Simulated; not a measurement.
# CdS: single points about a listed cell

A set of self-consistent runs on CdS under moves of single atoms, further strains and shifts, to map its energy surface near the listed cell.

The COD entry's cell or inner coordinates are ideal or old and differ from later refinements, so a difference from it is no clean test against experiment.

Program: an electronic-structure code. Level of theory: DFT PBE, scalar-relativistic, plane waves, PAW. These are calculated values, not measurements.

2 further runs of the same task are left out: 1 that didn't finish, 1 set aside as unsound or not needed.

### 1 Starting point

It takes space group F-43m (No. 216, cubic). Conventional cell: a = 5.820 Å, b = 5.820 Å, c = 5.820 Å, α = 90.00°, β = 90.00°, γ = 90.00°. Cd (site symmetry -43m) has 4 S at 2.52 Å as nearest neighbours. Around S (site symmetry -43m) lie 4 Cd at 2.52 Å.

Coordinates:

```cif
data_structure
_symmetry_space_group_name_H-M 'P 1'
_symmetry_Int_Tables_number 1
_cell_length_a 4.1154
_cell_length_b 4.1154
_cell_length_c 4.1154
_cell_angle_alpha 60.000
_cell_angle_beta 60.000
_cell_angle_gamma 60.000
_cell_volume 49.28
loop_
_atom_site_label
_atom_site_type_symbol
_atom_site_fract_x
_atom_site_fract_y
_atom_site_fract_z
_atom_site_occupancy
Cd1 Cd 0.00000 0.00000 0.00000 1
S1 S 0.75000 0.75000 0.75000 1
```

The structure comes from the Crystallography Open Database.

### 2 A distortion of lower symmetry

Against the listed cell: strain xx, yy, zz, yz, xz, xy = -0.5, -3.5, -3.5, +0.0, +0.0, +0.0 %.

input.yaml

```yaml
crystal:
  lattice:
    - [0.0, 2.8074516, 2.8074516]
    - [2.8947516, 0.0, 2.8074516]
    - [2.8947516, 2.8074516, 0.0]
  atoms:
    - { symbol: Cd, position: [0.0, 0.0, 0.0] }
    - { symbol: S, position: [0.75, 0.75, 0.75] }
basis:
  ecutwfc: 420
kpoints:
  mp_grid: { grid: [8, 8, 8] }
hamiltonian:
  xc: pbe
scf:
  occupations: { method: gaussian, width: 0.02 }
output:
  forces: true
  stress: true
  eigenvalues: true
```

Command:

```console
$ dft run input.yaml --threads 1 --pin off --max-ram 1331MiB --backend cpu --events-out ev --progress --plain --runs-dir out
```

What it wrote, cut to the lines that bear on the results:

```text
Warning: RAYON_NUM_THREADS=1 ignored (pool sized by the plan → 1); use --threads N
[...]
Pseudopotentials: kind: paw
Pseudopotential: Cd, paw, valence charge 20, recommended cutoff 420 eV (normal), Cd.paw
Pseudopotential: S, paw, valence charge 6, recommended cutoff 420 eV (normal), S.paw
Functional definition: PBE
[...]
Crystal: 2 atoms, lattice volume = 45.632 Å³
Basis set: ecut = 420 eV, 909 PW (Γ), exchange–correlation on 54×54×54 points (8 copies of the dense FFT grid, shifted against one another)
Bands: 17, of which v1, the nominal top of the filled ones, is band 13 counted from 1 (12 counted from 0)
Symmetry: 8 space group operations
Space group: I-4m2 (ITA 119), of the structure as read, at distance tolerance 3.6e-5 Å
k-points: 59 of 512 (time reversal used)
[...]
SCF iter   1: F=—  HF=-9157.658785 eV  |F-HF|=—  |Δ(HF+E_count)|=         —  Δρ=6.26e-4  dr2=1.52e-4  ethr=1.77e-3  ⟨swp⟩=5.9  Hψ=5250  notcnv=0
[...]
SCF iter   6: F=-9157.659485 eV  HF=-9157.659485 eV  |F-HF|=5.46e-10  |Δ(HF+E_count)|=   9.28e-8  Δρ=4.62e-6  dr2=5.78e-9  ethr=1.67e-10  ⟨swp⟩=2.0  Hψ=3540  notcnv=0
[...]
SCF converged after 6 iterations
Free energy (F): -9157.659485 eV
[...]
E sigma→0 (E₀):  -9157.659485 eV
Fermi energy:    8.832290 eV
[...]
--- Forces (eV/Å), atoms counted from 1 ---
  atom   1  Cd     0.00000000     0.00000000    -0.00000000
  atom   2  S      0.00000000     0.00000000     0.00000000
[...]
--- Stress (GPa, compression-positive) ---
        9.237739       0.000000       0.000000
        0.000000       9.559151       0.000000
        0.000000       0.000000       9.559151
  P = ⅓ Tr σ = 9.4520 GPa (94.520 kbar)
--- Band table (eV; the first three rows and the last of 59) ---
  k-point 0: bands = ["-93.3335", "-54.4112", "-54.4112", "-54.4036", "-4.7601", "0.0719", "0.0933", "0.0933", "0.6800", "0.6993", "8.0860", "8.1911", "8.1911", "9.4732", "14.6336", "14.6545", "14.6545"]
[...]
```

Run time: 6.9 s. Hardware: 1 thread of an x86-64 CPU, shared host; peak memory 0.36 GiB.

### 3 Changing settings: ecutrho_ratio 4, basis.precision f64, xc r2scan, eigensolver.kind davidson

Changes to input.yaml since step 2:

```diff
@@ -10,2 +10,4 @@
   ecutwfc: 420
+  ecutrho_ratio: 4
+  precision: f64
 kpoints:
@@ -13,8 +15,9 @@
 hamiltonian:
-  xc: pbe
+  xc: r2scan
 scf:
   occupations: { method: gaussian, width: 0.02 }
+  eigensolver: { kind: davidson }
 output:
   forces: true
+  eigenvalues: true
   stress: true
-  eigenvalues: true
```

Command:

```console
$ dft run input.yaml --threads 1 --pin off --max-ram 1331MiB --backend cpu --events-out ev --progress --plain --runs-dir out
```

What it wrote, cut to the lines that bear on the results:

```text
Warning: basis.ecutwfc = 420 eV is below the records' recommended 500 eV, and the density's cutoff is lower with it unless basis.ecutrho_ratio is high enough to keep the records' density cutoff: compare with a run at a higher cutoff
Warning: basis.ecutrho_ratio = 4 (ecutrho = 1680 eV) is below the records' recommended 2000 eV
Warning: RAYON_NUM_THREADS=1 ignored (pool sized by the plan → 1); use --threads N
[...]
Pseudopotentials: kind: paw
Pseudopotential: Cd, paw, valence charge 20, recommended cutoff 500 eV (meta_gga), Cd.paw
Pseudopotential: S, paw, valence charge 6, recommended cutoff 500 eV (meta_gga), S.paw
Functional definition: r2SCAN
[...]
Crystal: 2 atoms, lattice volume = 45.632 Å³
Basis set: ecut = 420 eV, 909 PW (Γ), exchange–correlation on 108×108×108 points (64 copies of the dense FFT grid, shifted against one another)
Bands: 17, of which v1, the nominal top of the filled ones, is band 13 counted from 1 (12 counted from 0)
Symmetry: 8 space group operations
Space group: I-4m2 (ITA 119), of the structure as read, at distance tolerance 3.6e-5 Å
k-points: 59 of 512 (time reversal used)
[...]
SCF iter   1: F=—  HF=-9175.468048 eV  |F-HF|=—  |Δ(HF+E_count)|=         —  Δρ=5.76e-3  dr2=8.94e-3  dr2_τ=1.88e-2  ethr=1.77e-3  ⟨swp⟩=9.8  Hψ=4794  notcnv=0
[...]
SCF iter   6: F=-9175.483894 eV  HF=-9175.483894 eV  |F-HF|=1.57e-8  |Δ(HF+E_count)|=   4.49e-8  Δρ=9.65e-6  dr2=1.57e-8  dr2_τ=3.26e-9  ethr=1.99e-9  ⟨swp⟩=3.0  Hψ=2248  notcnv=0
[...]
SCF converged after 6 iterations
Free energy (F): -9175.483894 eV
[...]
E sigma→0 (E₀):  -9175.483894 eV
Fermi energy:    8.801269 eV
[...]
--- Forces (eV/Å), atoms counted from 1 ---
  atom   1  Cd     0.00000000     0.00000000    -0.00000000
  atom   2  S      0.00000000     0.00000000     0.00000000
[...]
--- Stress (GPa, compression-positive) ---
        7.940700       0.000000       0.000000
        0.000000       8.260202       0.000000
        0.000000       0.000000       8.260202
  P = ⅓ Tr σ = 8.1537 GPa (81.537 kbar)
--- Band table (eV; the first three rows and the last of 59) ---
  k-point 0: bands = ["-96.3625", "-56.5340", "-56.5340", "-56.5263", "-5.5380", "-0.4686", "-0.4466", "-0.4466", "0.1734", "0.1911", "7.8227", "7.9301", "7.9301", "9.6722", "14.9053", "14.9244"]
[...]
```

It took 18 s on 1 thread of an x86-64 CPU, shared host; peak memory 0.43 GiB.

| run | ending | energy change | pressure (GPa) | gap (eV) | force (eV/Å) | cycles | time |
| --- | --- | --- | --- | --- | --- | --- | --- |
| step 2 | converged | - | 9.5 | 1.28 | 0.00 | 6 | 6.9 s |
| variant | converged | not comparable | 8.2 | 1.74 | 0.00 | 6 | 18 s |

A change of functional puts the total energy on another scale; the pressure goes from 9.5 to 8.2 GPa and the gap on the mesh goes from 1.28 to 1.74 eV. The numerical grids changed too. The cutoff is under what these potentials recommend, as the log warns, so basis error is mixed in. Cost: 18 s against 6.9 s.

### 4 A distortion of lower symmetry

Against the listed cell: strain xx, yy, zz, yz, xz, xy = +1.3, +0.9, +0.9, -1.0, +0.2, -0.2 %; atoms moved by 0.06 Å root mean square, at most 0.06 Å.

input.yaml

```yaml
crystal:
  lattice:
    - [0.0, 2.9070318, 2.9070318]
    - [2.9545521, -0.0360549, 2.9430867]
    - [2.9406423, 2.9291769, -0.0221451]
  atoms:
    - { symbol: Cd, position: [-0.0068595079, 0.0177432914, -0.0040242755] }
    - { symbol: S, position: [0.7568595079, 0.7322567086, 0.7540242755] }
basis:
  ecutwfc: 420
kpoints:
  mp_grid: { grid: [8, 8, 8] }
hamiltonian:
  xc: pbe
scf:
  occupations: { method: gaussian, width: 0.02 }
output:
  forces: true
  stress: true
  eigenvalues: true
```

Command:

```console
$ dft run input.yaml --threads 1 --pin off --max-ram 1331MiB --backend cpu --events-out ev --progress --plain --runs-dir out
```

What it wrote, cut to the lines that bear on the results:

```text
Warning: RAYON_NUM_THREADS=1 ignored (pool sized by the plan → 1); use --threads N
[...]
Pseudopotentials: kind: paw
Pseudopotential: Cd, paw, valence charge 20, recommended cutoff 420 eV (normal), Cd.paw
Pseudopotential: S, paw, valence charge 6, recommended cutoff 420 eV (normal), S.paw
Functional definition: PBE
[...]
Crystal: 2 atoms, lattice volume = 50.816 Å³
Basis set: ecut = 420 eV, 957 PW (Γ), exchange–correlation on 60×60×60 points (8 copies of the dense FFT grid, shifted against one another)
Bands: 17, of which v1, the nominal top of the filled ones, is band 13 counted from 1 (12 counted from 0)
Symmetry: 2 space group operations
Space group: Cm (ITA 8), of the structure as read, at distance tolerance 3.7e-5 Å
k-points: 150 of 512 (time reversal used)
[...]
SCF iter   1: F=—  HF=-9157.793859 eV  |F-HF|=—  |Δ(HF+E_count)|=         —  Δρ=6.21e-4  dr2=2.90e-4  ethr=1.77e-3  ⟨swp⟩=6.0  Hψ=13255  notcnv=0
[...]
SCF iter   6: F=-9157.794570 eV  HF=-9157.794570 eV  |F-HF|=4.34e-9  |Δ(HF+E_count)|=   9.15e-8  Δρ=2.24e-6  dr2=1.93e-9  ethr=1.02e-10  ⟨swp⟩=2.0  Hψ=8874  notcnv=0
[...]
SCF converged after 6 iterations
Free energy (F): -9157.794570 eV
[...]
E sigma→0 (E₀):  -9157.794570 eV
Fermi energy:    7.153193 eV
[...]
--- Forces (eV/Å), atoms counted from 1 ---
  atom   1  Cd    -0.32957097     0.34018193    -0.34018193
  atom   2  S      0.32956767    -0.34017864     0.34017864
[...]
--- Stress (GPa, compression-positive) ---
        1.440761      -1.179777       1.179777
       -1.179777       1.542427      -0.780191
        1.179777      -0.780191       1.542427
  P = ⅓ Tr σ = 1.5085 GPa (15.085 kbar)
--- Band table (eV; the first three rows and the last of 150) ---
  k-point 0: bands = ["-94.6938", "-55.7675", "-55.7663", "-55.7635", "-5.6563", "-1.1500", "-1.0368", "-1.0301", "-0.6285", "-0.6268", "6.4728", "6.5962", "6.6360", "7.6704", "13.0446", "13.1314", "13.2162"]
[...]
```

Run time: 18 s. Hardware: 1 thread of an x86-64 CPU, shared host; peak memory 0.45 GiB.

### 5 Variant: xc_grid 1, lower_state_search off, preconditioner kerker

Changes to input.yaml since step 4:

```diff
@@ -10,2 +10,3 @@
   ecutwfc: 420
+  xc_grid: 1
 kpoints:
@@ -16,5 +17,7 @@
   occupations: { method: gaussian, width: 0.02 }
+  lower_state_search: "off"
+  mixing: { preconditioner: kerker }
 output:
   forces: true
+  eigenvalues: true
   stress: true
-  eigenvalues: true
```

Command:

```console
$ dft run input.yaml --threads 1 --pin off --max-ram 1331MiB --backend cpu --events-out ev --progress --plain --runs-dir out
```

What it wrote, cut to the lines that bear on the results:

```text
Warning: RAYON_NUM_THREADS=1 ignored (pool sized by the plan → 1); use --threads N
[...]
Pseudopotentials: kind: paw
Pseudopotential: Cd, paw, valence charge 20, recommended cutoff 420 eV (normal), Cd.paw
Pseudopotential: S, paw, valence charge 6, recommended cutoff 420 eV (normal), S.paw
Functional definition: PBE
[...]
Crystal: 2 atoms, lattice volume = 50.816 Å³
Basis set: ecut = 420 eV, 957 PW (Γ)
Bands: 17, of which v1, the nominal top of the filled ones, is band 13 counted from 1 (12 counted from 0)
Symmetry: 2 space group operations
Space group: Cm (ITA 8), of the structure as read, at distance tolerance 3.7e-5 Å
k-points: 150 of 512 (time reversal used)
[...]
SCF iter   1: F=—  HF=-9157.793867 eV  |F-HF|=—  |Δ(HF+E_count)|=         —  Δρ=6.21e-4  dr2=2.89e-4  ethr=1.77e-3  ⟨swp⟩=6.0  Hψ=13255  notcnv=0
[...]
SCF iter   6: F=-9157.794579 eV  HF=-9157.794579 eV  |F-HF|=5.54e-8  |Δ(HF+E_count)|=   4.24e-7  Δρ=8.82e-6  dr2=5.66e-8  ethr=3.85e-10  ⟨swp⟩=5.1  Hψ=11051  notcnv=0
[...]
SCF converged after 6 iterations
Free energy (F): -9157.794579 eV
[...]
E sigma→0 (E₀):  -9157.794579 eV
Fermi energy:    7.153364 eV
[...]
--- Forces (eV/Å), atoms counted from 1 ---
  atom   1  Cd    -0.32954322     0.34016324    -0.34016324
  atom   2  S      0.32952894    -0.34014799     0.34014799
[...]
--- Stress (GPa, compression-positive) ---
        1.440508      -1.179760       1.179760
       -1.179760       1.542177      -0.780129
        1.179760      -0.780129       1.542177
  P = ⅓ Tr σ = 1.5083 GPa (15.083 kbar)
--- Band table (eV; the first three rows and the last of 150) ---
  k-point 0: bands = ["-94.6934", "-55.7671", "-55.7659", "-55.7631", "-5.6562", "-1.1497", "-1.0365", "-1.0298", "-0.6282", "-0.6264", "6.4729", "6.5964", "6.6361", "7.6706", "13.0447", "13.1314", "13.2163"]
[...]
```

Wall time 16 s (1 thread of an x86-64 CPU, shared host); peak memory 0.44 GiB.

| run | ending | energy change | pressure (GPa) | gap (eV) | force (eV/Å) | cycles | time |
| --- | --- | --- | --- | --- | --- | --- | --- |
| step 4 | converged | 0 | 1.5 | 1.03 | 0.58 | 6 | 18 s |
| variant | converged | 0.0 meV/atom | 1.5 | 1.03 | 0.58 | 6 | 16 s |

Changing the numerical grids, search for lower states and mixing leaves the energy as it was (0.0 meV/atom).

### 6 Forces of step 4

Sizes of the forces (eV/Å): Cd1 0.58, S2 0.58.

(Part 1 of 2 ends here.)
